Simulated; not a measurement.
# CH₄ClFMoO₂S: a spread of methods and bases, part 2 of 2

Gaussian basis; the settings change from run to run. The steps go on from the part before.

### Step 9. PBEsol/def2-SVPD

This run has atoms shaken by 0.08 Å, D3(BJ) with three-body dispersion.

File in.yaml:

```yaml
crystal:
  periodic: [false, false, false]
  atoms:
    - {symbol: C, position_ang: [0.990837, -1.448904, 0.194110]}
    - {symbol: O, position_ang: [0.521645, -0.316430, 0.683318]}
    - {symbol: Mo, position_ang: [-0.426297, 1.114245, 0.160435]}
    - {symbol: O, position_ang: [-1.726696, -0.179924, -0.209637]}
    - {symbol: F, position_ang: [-1.441620, 2.038901, -1.088880]}
    - {symbol: S, position_ang: [-0.747464, 2.124256, 2.008276]}
    - {symbol: Cl, position_ang: [1.427216, 2.069056, -0.774977]}
    - {symbol: H, position_ang: [0.366418, -1.991497, -0.472575]}
    - {symbol: H, position_ang: [1.822418, -1.242337, -0.658772]}
    - {symbol: H, position_ang: [1.406400, -2.195451, 0.835948]}
    - {symbol: H, position_ang: [-2.461167, 0.044395, -0.836130]}
basis:
  gaussian: {orbitals: def2-SVPD}
hamiltonian: {xc: {name: PBEsol}, dispersion: d3bjatm}
```

The run is started by

```sh
$ dft run in.yaml --threads 2 --pin off --events-out ev --progress --plain --max-ram 20480MiB --backend cpu
```

Log:

```text
Functional definition: PBEsol
  name "PBEsol"
  cite "Perdew et al., Phys. Rev. Lett. 100, 136406 (2008) doi:10.1103/PhysRevLett.100.136406"
  cite "Perdew, Burke & Ernzerhof, Phys. Rev. Lett. 77, 3865 (1996) doi:10.1103/PhysRevLett.77.3865"
  parent pbesol
  exchange = pbesol_x
  correlation = pbesol_c
1832 factors; their error is unknown
mean field evaluation 1: about -33022.4743 eV, gradient 9.0e1 eV
mean field evaluation 2: about -32711.5142 eV, gradient 3.4e2 eV
mean field evaluation 4: about -33029.3127 eV, gradient 6.5e1 eV
mean field evaluation 8: about -33038.0248 eV, gradient 3.7e0 eV
mean field evaluation 16: about -33037.9931 eV, gradient 3.0e-2 eV
mean field -33037.99313821 eV, -1214.1238538730 hartree, gradient 2.8e-5 eV, S^2 0.000000; 0 other end points of the search recorded, 0 dependent functions left out
reference -33037.99319584 eV, -1214.1238559910 hartree; 41, 41 occupied and 168, 168 virtual orbitals, 1832 factors
Total energy: -33038.16059211 eV, -1214.1300076907 hartree
```

It took 4.7 s on 2 threads of AMD EPYC 7R13, shared host.

### Step 10. revPBE/def2-mTZVPP

This run has D3(BJ) dispersion, the search for lower states set to off.

File in.yaml:

```yaml
crystal:
  periodic: [false, false, false]
  atoms:
    - {symbol: C, position_ang: [1.049308, -1.520204, 0.108665]}
    - {symbol: O, position_ang: [0.601237, -0.354866, 0.738350]}
    - {symbol: Mo, position_ang: [-0.368501, 1.096184, 0.203852]}
    - {symbol: O, position_ang: [-1.666545, -0.196474, -0.287848]}
    - {symbol: F, position_ang: [-1.332615, 2.123941, -1.029290]}
    - {symbol: S, position_ang: [-0.828293, 2.041480, 2.000632]}
    - {symbol: Cl, position_ang: [1.493739, 2.044410, -0.723942]}
    - {symbol: H, position_ang: [0.212367, -1.988250, -0.419818]}
    - {symbol: H, position_ang: [1.839647, -1.267784, -0.606303]}
    - {symbol: H, position_ang: [1.441454, -2.200575, 0.866249]}
    - {symbol: H, position_ang: [-2.376399, 0.165339, -0.829948]}
basis:
  gaussian: {orbitals: def2-mTZVPP}
hamiltonian: {xc: {name: revPBE}, dispersion: d3bj}
scf: {lower_state_search: off}
output: {forces: true}
```

Same command.

Log (excerpt; [...] marks lines left out):

```text
Functional definition: revPBE
  name "revPBE"
  cite "Zhang & Yang, Phys. Rev. Lett. 80, 890 (1998) doi:10.1103/PhysRevLett.80.890"
  cite "Perdew, Burke & Ernzerhof, Phys. Rev. Lett. 77, 3865 (1996) doi:10.1103/PhysRevLett.77.3865"
[...]
1675 factors; their error is unknown
[...]
mean field -33130.91324512 eV, -1217.5386048184 hartree, gradient 3.1e-6 eV, S^2 0.000000; 0 other end points of the search recorded, 0 dependent functions left out
[...]
reference -33130.91332592 eV, -1217.5386077881 hartree; 41, 41 occupied and 157, 157 virtual orbitals, 1675 factors
Total energy: -33131.74483328 eV, -1217.5691651199 hartree
Atom 0 at     1.049308    -1.520204     0.108665 Å, force     0.125469    -0.289141    -0.148810 eV/Å
Atom 1 at     0.601237    -0.354866     0.738350 Å, force     0.643100    -0.770186     0.822311 eV/Å
Atom 2 at    -0.368501     1.096184     0.203852 Å, force     0.417412     0.451497    -0.461225 eV/Å
Atom 3 at    -1.666545    -0.196474    -0.287848 Å, force    -0.514205    -1.170700     0.038114 eV/Å
Atom 4 at    -1.332615     2.123941    -1.029290 Å, force    -0.690042     0.756836    -0.852989 eV/Å
Atom 5 at    -0.828293     2.041480     2.000632 Å, force    -0.367857     0.728367     1.414366 eV/Å
Atom 6 at     1.493739     2.044410    -0.723942 Å, force     0.690750     0.336219    -0.319583 eV/Å
Atom 7 at     0.212367    -1.988250    -0.419818 Å, force    -0.214843    -0.133167    -0.158783 eV/Å
Atom 8 at     1.839647    -1.267784    -0.606303 Å, force     0.210652     0.069009    -0.209243 eV/Å
Atom 9 at     1.441454    -2.200575     0.866249 Å, force     0.117662    -0.206765     0.209095 eV/Å
Atom 10 at    -2.376399     0.165339    -0.829948 Å, force    -0.418098     0.228029    -0.333254 eV/Å
Dipole moment:     0.044690    -0.677037    -0.053656 e Å
Checks for a lower state left out: stability, starts, cluster_reference, orbital_swaps, neighbouring_geometries, increment
```

Run time: 3.1 s. Hardware: 2 threads of AMD EPYC 7R13, shared host.

Largest force 1.633 eV/Å, dipole 3.27 D.

### Step 11. The runs in one table

```
              level  charge  multiplicity  geometry  functions  energy (eV)   time
  B2PLYP/def2-TZVPD       0             1   relaxed        325   -33122.097   11 s
 PBE0-DH/cc-pVTZ-DK       0             1    shaken        321  -141487.259   11 s
     RPA/cc-pVTZ-DK       0             1   relaxed        321  -141431.011   10 s
 B3LYP/x2c-TZVPPall       1             2   relaxed        343  -141512.406   43 s
   wPBEh/def2-TZVPD       0             1    scaled        325   -33120.928    8 s
    B97/def2-mTZVPP       1             2    scaled        198   -33116.459   98 s
r2SCAN0/def2-mTZVPP       0             1    shaken        198   -33118.425   13 s
   PBEsol/def2-SVPD       0             1    shaken        209   -33038.161  4.7 s
 revPBE/def2-mTZVPP       0             1   relaxed        198   -33131.745  3.1 s
```

### Step 12. What came out

The summary covers parts 1 to 2.

| quantity | value |
| --- | --- |
| runs | 9 |
| quickest | revPBE/def2-mTZVPP, 3.1 s |
| slowest | B97/def2-mTZVPP, 98 s |
| spread of total energies, same state and geometry | 108308.9 eV |
| dipole, same state and geometry | 3.08 to 3.27 D |

**Reading.** B97/def2-mTZVPP took 32 times as long as revPBE/def2-mTZVPP. The jobs differ in tasks and options as well as level. Total energies at one charge and spin differ by 108309 eV between levels, so only differences within one level mean anything. Some of these runs are scalar-relativistic and others not, which shifts the totals of all-electron atoms past neon by eV; core potentials, where a basis has them, take the core out of the total altogether. At the PBE0-D4/def2-TZVP geometry and in the same state, runs without warnings or point charges leave forces up to 1.63 eV/Å (revPBE/def2-mTZVPP), against 41.9 eV/Å where the atoms were moved.
